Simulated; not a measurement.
# YbCu2Si2 (I4/mmm): equation of state

Aim: the bulk modulus of YbCu2Si2 (I4/mmm) from energies at several volumes around the relaxed one, with shape and atoms relaxed at each.

Method: DFT PBE, scalar-relativistic, plane waves, PAW.

## 1. The system as given

The structure is tetragonal, space group I4/mmm (No. 139). The conventional cell has a = 3.986 Å, b = 3.986 Å, c = 9.972 Å, α = 90.00°, β = 90.00°, γ = 90.00°. Yb (site symmetry 4/mmm) has 8 Si at 3.05 Å and 8 Cu at 3.19 Å as nearest neighbours. Si (site symmetry 4mm) is surrounded by 1 Si at 2.34 Å and 4 Cu at 2.39 Å and 4 Yb at 3.05 Å. Around Cu (site symmetry -4m2) lie 4 Si at 2.39 Å.

Coordinates:

```cif
data_structure
_symmetry_space_group_name_H-M 'P 1'
_symmetry_Int_Tables_number 1
_cell_length_a 5.7272
_cell_length_b 5.7272
_cell_length_c 5.7272
_cell_angle_alpha 139.275
_cell_angle_beta 139.275
_cell_angle_gamma 58.956
_cell_volume 79.20
loop_
_atom_site_label
_atom_site_type_symbol
_atom_site_fract_x
_atom_site_fract_y
_atom_site_fract_z
_atom_site_occupancy
Yb1 Yb 0.00000 0.00000 0.00000 1
Si1 Si 0.61749 0.61749 0.00000 1
Si2 Si 0.38251 0.38251 0.00000 1
Cu1 Cu 0.75000 0.25000 0.50000 1
Cu2 Cu 0.25000 0.75000 0.50000 1
```

An earlier run at PBE left this cell at 15.840 Å³/atom and 0.02 GPa (14×14×14 mesh).

Volume factors to run: 0.980, 1.020, 0.960, 1.040.

## 2. At 0.980 of the relaxed volume

Contents of input.yaml:

```yaml
crystal:
  lattice:
    - [-1.9794435067, 1.9794435067, 4.9523175808]
    - [1.9794435067, -1.9794435067, 4.9523175808]
    - [1.9794435067, 1.9794435067, -4.9523175808]
  atoms:
    - { symbol: Yb, position: [0.0, 0.0, 0.0] }
    - { symbol: Si, position: [0.6174893229, 0.6174893229, 0.0] }
    - { symbol: Si, position: [0.3825106771, 0.3825106771, 0.0] }
    - { symbol: Cu, position: [0.75, 0.25, 0.5] }
    - { symbol: Cu, position: [0.25, 0.75, 0.5] }
basis:
  ecutwfc: 420
  ecutrho_ratio: 4
kpoints:
  mp_grid: { grid: [14, 14, 14] }
hamiltonian:
  xc: pbe
scf:
  occupations: { method: gaussian, width: 0.05 }
output:
  forces: true
  stress: true
  eigenvalues: true
relax:
  f_tol: 0.01
  max_steps: 40
  cell: { stress_tol: 0.1, fix: [volume] }
```

Started as:

```bash
dft run input.yaml --threads 2 --pin off --max-ram 5120MiB --backend cpu --events-out ev --progress --plain --runs-dir out
```

Output:

```text
Warning: RAYON_NUM_THREADS=2 ignored (pool sized by the plan → 2); use --threads N
basis.fft_grid_basis auto: the FFT boxes are laid along the combinations [[1, 0, 1], [0, 1, 1], [0, 0, 1]] of the cell's own vectors, 3.959, 3.959 and 5.689 Å long. The dense box has 27×27×40 points. Along the cell's own vectors, as sized, it would have 40×40×40, 2.19 times as many. Of the 16 symmetry operations that the crystal satisfies within crystal.symmetry.tolerance (time reversal apart; of a slab, those that keep its plane) the dense box along the cell's own vectors carries 16, and the one as laid loses 12 of those. basis.fft_grid_basis: typed keeps the cell's own vectors: state it where this run's energies or levels are differenced outside the engine with another run's, or held beside a run that keeps those vectors.
Engine: dft, x86_64-unknown-linux-gnu
Pseudopotentials: kind: paw
Pseudopotential: Yb, paw, valence charge 24, recommended cutoff 420 eV (normal), Yb.paw
Pseudopotential: Si, paw, valence charge 4, recommended cutoff 420 eV (normal), Si.paw
Pseudopotential: Cu, paw, valence charge 19, recommended cutoff 420 eV (normal), Cu.paw
Functional definition: PBE
  parameter kappa = 0.804
  parameter beta = 0.06672455060314922
  exchange = pbe_x(kappa = kappa, mu = beta*pi^2/3)
  correlation = pbe_c(beta = beta)
Crystal: 5 atoms, lattice volume = 77.617 Å³
Basis set: ecut = 420 eV, 1517 PW (Γ), FFT grids on a1+a3, a2+a3, a3, exchange–correlation on 54×54×80 points (8 copies of the dense FFT grid, shifted against one another)
Bands: 42, of which v1, the nominal top of the filled ones, is band 35 counted from 1 (34 counted from 0)
Symmetry: 16 space group operations
Space group: I4/mmm (ITA 139), of the structure as read, at distance tolerance 4.3e-5 Å
k-points: 244 of 2744
Non-local potential: Yb, projectors of the file, l = 0: 3, l = 1: 2, l = 2: 2, l = 3: 3
Non-local potential: Si, projectors of the file, l = 0: 2, l = 1: 2, l = 2: 2
Non-local potential: Cu, projectors of the file, l = 0: 3, l = 1: 2, l = 2: 3, l = 3: 1
PAW form: soft (Blöchl's): semilocal exchange-correlation on the pseudo side does not see the compensation charge
PAW one-centre angular grid: Yb, 590 points (default); XC on 64 Gauss nodes
PAW one-centre angular grid: Si, 110 points (default); XC on 64 Gauss nodes
PAW one-centre angular grid: Cu, 590 points (default); XC on 64 Gauss nodes
Initial density: superposition of atomic densities (neutral atoms: chi_scale 0, normalization atom), corrected by the library's trained network
Initial wavefunctions: pseudopotential atomic-orbital guess
Functional: x = pbe(κ = 0.804, μ = 0.2195149727645171), c = pbe(β = 0.06672455060314922)
SCF iter   1: F=—  HF=-28319.446410 eV  |F-HF|=—  |Δ(HF+E_count)|=         —  Δρ=1.37e-2  dr2=1.48e-1  ethr=1.77e-3  ⟨swp⟩=6.1  Hψ=46183  notcnv=0  defer=54
preconditioner: auto → Kerker (q_TF=auto, 2.682 Å⁻¹)  [metal: Δε(μ)=0.003 eV  Ē_g=9.000 eV  σ=0.050 eV  W_gap=0.04  n_scr=32 (ndim 8)  ℏωp=30.4 eV  f_vac=0.000  D(μ)=2.58/eV (n_scr^D=14)]
SCF iter   2: F=—  HF=-28319.437491 eV  |F-HF|=—  |Δ(HF+E_count)|=   8.92e-3  Δρ=5.26e-3  dr2=2.58e-2  ethr=2.12e-4  ⟨swp⟩=2.0  Hψ=16484  notcnv=0  defer=377
SCF iter   3: F=—  HF=-28319.435334 eV  |F-HF|=—  |Δ(HF+E_count)|=   2.16e-3  Δρ=2.38e-3  dr2=6.44e-3  ethr=3.69e-5  ⟨swp⟩=1.7  Hψ=12976  notcnv=0  defer=377
SCF iter   4: F=—  HF=-28319.434672 eV  |F-HF|=—  |Δ(HF+E_count)|=   6.61e-4  Δρ=4.00e-4  dr2=1.83e-4  ethr=9.20e-6  ⟨swp⟩=2.0  Hψ=13253  notcnv=0  defer=377
SCF iter   5: F=—  HF=-28319.434782 eV  |F-HF|=—  |Δ(HF+E_count)|=   1.10e-4  Δρ=3.68e-4  dr2=6.77e-5  ethr=2.61e-7  ⟨swp⟩=2.0  Hψ=17345  notcnv=0  defer=377
SCF iter   6: F=—  HF=-28319.434748 eV  |F-HF|=—  |Δ(HF+E_count)|=   3.40e-5  Δρ=1.46e-4  dr2=1.70e-5  ethr=9.67e-8  ⟨swp⟩=2.0  Hψ=17730  notcnv=0  defer=377
SCF iter   7: F=—  HF=-28319.434736 eV  |F-HF|=—  |Δ(HF+E_count)|=   1.18e-5  Δρ=8.71e-5  dr2=5.39e-6  ethr=2.43e-8  ⟨swp⟩=2.0  Hψ=16785  notcnv=0  defer=377
SCF iter   8: F=—  HF=-28319.434734 eV  |F-HF|=—  |Δ(HF+E_count)|=   1.50e-6  Δρ=2.09e-5  dr2=3.09e-7  ethr=7.70e-9  ⟨swp⟩=2.0  Hψ=15757  notcnv=0  defer=377
SCF iter   9: F=—  HF=-28319.434734 eV  |F-HF|=—  |Δ(HF+E_count)|=   2.39e-7  Δρ=2.00e-5  dr2=2.99e-7  ethr=1.43e-10  ⟨swp⟩=11.3  Hψ=61703  notcnv=0
SCF iter  10: F=-28319.434734 eV  HF=-28319.434734 eV  |F-HF|=3.64e-8  |Δ(HF+E_count)|=   2.33e-8  Δρ=5.83e-6  dr2=2.50e-8  ethr=1.43e-10  ⟨swp⟩=3.9  Hψ=41703  notcnv=0
SCF 1 converged in 10 iterations: F = -28319.434734 eV  dr2 = 2.50e-8
relax step   1: F+E_penalty+E_count = -28319.43473418 eV  Δ(F+E_penalty+E_count) = +0.000e0 eV  max|allowed force component| = 2.590e-2 eV/Å  Δτ_max = 0.0000 Å  P = +2.186 GPa  Ω = 77.617 Å³  fix = [volume]  reactions: volume +2.186 GPa  (10 SCF iters, dr2 threshold 1.00e-7 eV, accepted)
Initial density: handed on by an earlier stage of this run
Initial wavefunctions: those handed on with the density
iter 1 solved again at ethr=6.83e-8 eV; its pass at ethr=3.10e-3 eV (dr2=4.78e-5 eV) is discarded
SCF iter   1: F=—  HF=-28319.434908 eV  |F-HF|=—  |Δ(HF+E_count)|=         —  Δρ=2.48e-4  dr2=3.95e-5  ethr=6.83e-8  ⟨swp⟩=3.0  Hψ=55148  notcnv=0
preconditioner: auto → Kerker (q_TF=auto, 2.682 Å⁻¹)  [metal: Δε(μ)=0.006 eV  Ē_g=8.963 eV  σ=0.050 eV  W_gap=0.07  n_scr=32 (ndim 8)  ℏωp=30.4 eV  f_vac=0.000  D(μ)=2.98/eV (n_scr^D=32)]
SCF iter   2: F=—  HF=-28319.434893 eV  |F-HF|=—  |Δ(HF+E_count)|=   1.51e-5  Δρ=1.06e-4  dr2=9.21e-6  ethr=5.64e-8  ⟨swp⟩=1.0  Hψ=10248  notcnv=0
SCF iter   3: F=—  HF=-28319.434891 eV  |F-HF|=—  |Δ(HF+E_count)|=   1.13e-6  Δρ=2.71e-5  dr2=9.61e-7  ethr=1.32e-8  ⟨swp⟩=1.8  Hψ=12567  notcnv=0
SCF iter   4: F=—  HF=-28319.434891 eV  |F-HF|=—  |Δ(HF+E_count)|=   1.22e-7  Δρ=2.06e-5  dr2=3.10e-7  ethr=1.37e-9  ⟨swp⟩=2.0  Hψ=17816  notcnv=0
iter 5 did not close the SCF: its close was put off for the readings that it lacked (scf_convergence_deferred on its scf_iter line)
SCF iter   5: F=-28319.434891 eV  HF=-28319.434891 eV  |F-HF|=3.61e-8  |Δ(HF+E_count)|=   4.04e-8  Δρ=6.75e-6  dr2=4.22e-8  ethr=4.43e-10  ⟨swp⟩=2.0  Hψ=14405  notcnv=0
SCF iter   6: F=-28319.434891 eV  HF=-28319.434891 eV  |F-HF|=2.98e-8  |Δ(HF+E_count)|=   1.32e-8  Δρ=3.48e-6  dr2=1.17e-8  ethr=6.02e-11  ⟨swp⟩=4.1  Hψ=49610  notcnv=0
SCF 2 converged in 6 iterations: F = -28319.434891 eV  dr2 = 1.17e-8
relax step   2: F+E_penalty+E_count = -28319.43489129 eV  Δ(F+E_penalty+E_count) = -1.571e-4 eV  max|allowed force component| = 1.771e-2 eV/Å  Δτ_max = 0.0015 Å  P = +2.164 GPa  Ω = 77.617 Å³  energy of the carried Pulay correction = +9.190e-18 eV  fix = [volume]  reactions: volume +2.164 GPa  (6 SCF iters, dr2 threshold 5.81e-8 eV, accepted)
iter 1 solved again at ethr=3.58e-8 eV; its pass at ethr=3.10e-3 eV (dr2=2.51e-5 eV) is discarded
SCF iter   1: F=—  HF=-28319.434944 eV  |F-HF|=—  |Δ(HF+E_count)|=         —  Δρ=1.71e-4  dr2=2.14e-5  ethr=3.58e-8  ⟨swp⟩=3.2  Hψ=52710  notcnv=0
preconditioner: auto → Kerker (q_TF=auto, 2.682 Å⁻¹)  [metal: Δε(μ)=0.009 eV  Ē_g=8.960 eV  σ=0.050 eV  W_gap=0.10  n_scr=32 (ndim 8)  ℏωp=30.4 eV  f_vac=0.000  D(μ)=2.97/eV (n_scr^D=32)]
SCF iter   2: F=—  HF=-28319.434933 eV  |F-HF|=—  |Δ(HF+E_count)|=   1.11e-5  Δρ=7.53e-5  dr2=6.52e-6  ethr=3.06e-8  ⟨swp⟩=1.1  Hψ=10336  notcnv=0
SCF iter   3: F=—  HF=-28319.434926 eV  |F-HF|=—  |Δ(HF+E_count)|=   6.61e-6  Δρ=2.41e-5  dr2=7.26e-7  ethr=9.31e-9  ⟨swp⟩=2.0  Hψ=13196  notcnv=0
SCF iter   4: F=—  HF=-28319.434926 eV  |F-HF|=—  |Δ(HF+E_count)|=   1.10e-7  Δρ=1.90e-5  dr2=2.58e-7  ethr=1.04e-9  ⟨swp⟩=2.0  Hψ=17898  notcnv=0
SCF iter   5: F=—  HF=-28319.434926 eV  |F-HF|=—  |Δ(HF+E_count)|=   3.45e-8  Δρ=5.36e-6  dr2=3.03e-8  ethr=3.69e-10  ⟨swp⟩=2.0  Hψ=14394  notcnv=0
SCF iter   6: F=-28319.434926 eV  HF=-28319.434926 eV  |F-HF|=1.17e-8  |Δ(HF+E_count)|=   9.20e-9  Δρ=1.90e-6  dr2=4.13e-9  ethr=2.80e-11  ⟨swp⟩=5.9  Hψ=47234  notcnv=0
SCF 3 converged in 6 iterations: F = -28319.434926 eV  dr2 = 4.13e-9
relax step   3: F+E_penalty+E_count = -28319.43492594 eV  Δ(F+E_penalty+E_count) = -3.466e-5 eV  max|allowed force component| = 3.659e-3 eV/Å  Δτ_max = 0.0013 Å  P = +2.149 GPa  Ω = 77.617 Å³  energy of the carried Pulay correction = -4.595e-18 eV  fix = [volume]  reactions: volume +2.149 GPa  (6 SCF iters, dr2 threshold 1.96e-8 eV, accepted)
Initial wavefunctions: pseudopotential atomic-orbital guess (no wavefunctions were taken with the density)
iter 1 solved again at ethr=1.43e-8 eV; its pass at ethr=3.10e-3 eV (dr2=1.00e-5 eV) is discarded
SCF iter   1: F=—  HF=-28319.434874 eV  |F-HF|=—  |Δ(HF+E_count)|=         —  Δρ=1.41e-4  dr2=3.28e-7  ethr=1.43e-8  ⟨swp⟩=4.6  Hψ=85331  notcnv=0
SCF iter   2: F=—  HF=-28319.434910 eV  |F-HF|=—  |Δ(HF+E_count)|=   3.58e-5  Δρ=7.15e-5  dr2=8.37e-8  ethr=4.69e-10  ⟨swp⟩=2.0  Hψ=15598  notcnv=0
SCF iter   3: F=—  HF=-28319.434927 eV  |F-HF|=—  |Δ(HF+E_count)|=   1.72e-5  Δρ=2.47e-6  dr2=2.36e-10  ethr=1.20e-10  ⟨swp⟩=2.0  Hψ=14558  notcnv=0
iter 4 did not close the SCF: its close was put off for the readings that it lacked (scf_convergence_deferred on its scf_iter line)
SCF iter   4: F=-28319.434927 eV  HF=-28319.434927 eV  |F-HF|=2.18e-11  |Δ(HF+E_count)|=   1.96e-8  Δρ=2.12e-7  dr2=3.42e-11  ethr=1.00e-12  ⟨swp⟩=2.2  Hψ=18744  notcnv=0
iter 5 did not close the SCF: its close was put off for the readings that it lacked (scf_convergence_deferred on its scf_iter line)
SCF iter   5: F=-28319.434927 eV  HF=-28319.434927 eV  |F-HF|=2.18e-11  |Δ(HF+E_count)|=  3.27e-11  Δρ=1.85e-7  dr2=3.27e-11  ethr=1.00e-12  ⟨swp⟩=1.0  Hψ=10249  notcnv=0
iter 6 did not close the SCF: its close was put off for the readings that it lacked (scf_convergence_deferred on its scf_iter line)
SCF iter   6: F=-28319.434927 eV  HF=-28319.434927 eV  |F-HF|=2.91e-11  |Δ(HF+E_count)|=  3.64e-12  Δρ=1.38e-7  dr2=1.43e-11  ethr=1.00e-12  ⟨swp⟩=1.0  Hψ=10251  notcnv=0
SCF iter   7: F=-28319.434927 eV  HF=-28319.434927 eV  |F-HF|=7.28e-12  |Δ(HF+E_count)|=  3.64e-12  Δρ=6.33e-8  dr2=4.47e-12  ethr=1.00e-12  ⟨swp⟩=3.9  Hψ=39332  notcnv=0
SCF 4 converged in 7 iterations: F = -28319.434927 eV  dr2 = 4.47e-12
relax step   4: F+E_penalty+E_count = -28319.43492707 eV  Δ(F+E_penalty+E_count) = -1.123e-6 eV  max|allowed force component| = 3.667e-3 eV/Å  Δτ_max = 0.0000 Å  P = +2.149 GPa  Ω = 77.617 Å³  fix = [volume]  reactions: volume +2.149 GPa  stress off target by 1.15e-2 GPa on what of the cell is left free  SCF on the basis re-selected at this cell (its energy is not comparable with the rows above)  (7 SCF iters)
basis re-selected at this cell: Δ(F+E_penalty+E_count) = -1.123e-6 eV, ΔP = -0.000 GPa vs the last step (what re-selecting the basis moved, of the pressure what is left beyond the Pulay correction that the steps carried, after the strain that the cell walked since its last selection, with what the two solves' SCF thresholds leave and, on support functions, any second-order correction that the steps lacked; it is no measure of the basis error at this ecutwfc). This SCF's stress stands 1.15e-2 GPa from its target on what of the cell is left free (relax.cell.stress_tol is 1.00e-1 GPa) and its largest allowed force component is 3.67e-3 eV/Å (relax.f_tol is 1.00e-2 eV/Å): within both
SCF converged after 7 iterations
Free energy (F): -28319.434927 eV
Harris-Foulkes:  -28319.434927 eV  (|F-HF|=7.28e-12)
Internal energy: -28319.431216 eV  (E = F + TS)
E sigma→0 (E₀):  -28319.433072 eV
Entropy (-TS):   -0.003711 eV (-0.742 meV/atom)
Fermi energy:    13.864596 eV
--- Per-component energies (eV) ---
  E_band       = -707.515321
  E_kinetic    = 1045.410029
  E_local      = -15981.583720  (includes V_loc(G=0)·N_el)
  E_nonlocal   = 1359.312147
  E_hartree    = 7087.025625
  E_xc         = -459.961484
  E_vxc        = -537.614069  (∫ρ·V_xc dr)
  E_paw        = -11690.766594  (= ΣΔE_a)
  E_vpaw       = -767.091565  (= ΣTr[D̂ρ^β])
  E_aug_tail   = 0.000640  (compensation charges beyond the density's cutoff)
  E_ewald      = -9678.867861
  E_smearing   = -0.003711  (= −TS)
  E_closure    = -0.000000  (closes the sum)
  Σ components = -28319.434927   (vs F -28319.434927, Δ=0.00e0)
--- Forces (eV/Å), atoms counted from 1 ---
  atom   1  Yb     0.00000000     0.00000000     0.00000000
  atom   2  Si     0.00000000     0.00000000    -0.00366739
  atom   3  Si    -0.00000000    -0.00000000     0.00366739
  atom   4  Cu    -0.00000000     0.00000000     0.00000000
  atom   5  Cu    -0.00000000     0.00000000     0.00000000
  max |Σ_I F_I| component: 4.16e-17 eV/Å
--- Stress (GPa, compression-positive) ---
        2.154299       0.000000      -0.000000
        0.000000       2.154299       0.000000
        0.000000       0.000000       2.137076
  P = ⅓ Tr σ = 2.1486 GPa (21.486 kbar)
--- Band table (eV; the first three rows and the last of 244) ---
  k-point 0: bands = ["-99.4435", "-99.4411", "-56.8208", "-56.8176", "-56.8020", "-56.8020", "-56.7846", "-56.7846", "-37.2798", "-9.6025", "-9.5567", "-9.5567", "2.6810", "7.0078", "7.7947", "9.5252", "9.5252", "9.6565", "10.2946", "10.4750", "10.4750", "10.5815", "10.8474", "10.8991", "11.3303", "12.4826", "12.4826", "13.3621", "13.3621", "13.4996", "13.5158", "13.5946", "13.5946", "13.6039", "13.8818", "15.0528", "15.0528", "16.7753", "17.7889", "17.8070", "17.8916", "19.4852"]
  k-point 1: bands = ["-99.4435", "-99.4412", "-56.8207", "-56.8177", "-56.8021", "-56.8010", "-56.7855", "-56.7845", "-37.2796", "-9.6011", "-9.5632", "-9.5617", "2.7781", "6.9947", "7.8726", "9.4373", "9.5504", "9.6983", "10.1689", "10.4381", "10.5702", "10.6446", "10.8361", "10.8712", "11.1714", "12.3461", "12.4360", "13.2700", "13.3262", "13.5225", "13.5288", "13.5920", "13.5937", "13.6056", "13.6447", "14.5572", "15.5477", "17.2324", "17.7479", "17.8876", "18.6014", "19.4358"]
  k-point 2: bands = ["-99.4433", "-99.4414", "-56.8205", "-56.8179", "-56.8023", "-56.7984", "-56.7882", "-56.7843", "-37.2789", "-9.5975", "-9.5805", "-9.5755", "3.0562", "6.9649", "8.0734", "9.2429", "9.6249", "9.7755", "10.0463", "10.2270", "10.5511", "10.7875", "10.7957", "10.8306", "10.8787", "12.1688", "12.3020", "12.8938", "13.1704", "13.5237", "13.5344", "13.5610", "13.5873", "13.5917", "13.6080", "13.9235", "16.5211", "17.7622", "17.9518", "18.3692", "19.1865", "20.2109"]
  k-point 243: bands = ["-99.4435", "-99.4412", "-56.8208", "-56.8176", "-56.8020", "-56.8020", "-56.7846", "-56.7846", "-37.2797", "-9.6131", "-9.5569", "-9.5569", "3.9992", "4.2515", "8.7257", "9.5428", "9.5428", "9.6681", "9.9383", "10.3361", "10.3727", "10.3727", "10.9014", "11.3303", "12.2374", "12.2374", "13.4467", "13.4870", "13.5093", "13.5093", "13.5228", "13.5404", "13.7243", "13.7243", "13.9770", "16.2715", "16.5106", "16.5106", "17.1746", "17.8273", "18.6917", "18.6917"]
--- Relaxed structure (3 steps of the walk, 3 accepted, 1 SCFs on fresh bases) ---
  F+E_penalty+E_count = -28319.43492707 eV   max|allowed force component| = 3.667e-3 eV/Å   (the final SCF, on the basis selected at the relaxed cell)
  cell:  # Å, volume = 77.6166 Å³
    - [-1.977338164249865, 1.977338164249865, 4.962869013284047]
    - [1.977338164249865, -1.977338164249865, 4.962869013284047]
    - [1.977338164249865, 1.977338164249865, -4.962869013284047]
  atoms:
    - { symbol: Yb, position: [-4.3785648024227386e-21, -4.378564802422702e-21, -1.0945860187986743e-35] }
    - { symbol: Si, position: [0.6172079598108515, 0.6172079598108515, -2.0969406798468873e-36] }
    - { symbol: Si, position: [0.3827920401891485, 0.3827920401891485, 4.057383865348335e-35] }
    - { symbol: Cu, position: [0.75, 0.24999999999999997, 0.5] }
    - { symbol: Cu, position: [0.24999999999999997, 0.75, 0.5] }
```

It took 28 s on 2 threads of AMD EPYC 9R45 (Zen 5), shared host; peak memory 0.91 GiB.

How the relaxation went:

```tsv
step	energy from step 1 (meV/atom)	largest force component (eV/Å)	pressure (GPa)	volume (Å³/atom)
1	0.0	0.026	2.19	15.523
2	0.0	0.018	2.16	15.523
3	0.0	0.004	2.15	15.523
4	0.0	0.004	2.15	15.523
```

Step 1 is the start. Step 4 repeats the geometry before it on a plane-wave basis chosen anew for the final cell, which leaves the energy as it was.

This gives: volume 15.523 Å³/atom, pressure 2.15 GPa, no gap.

[end of part 1 of 4]
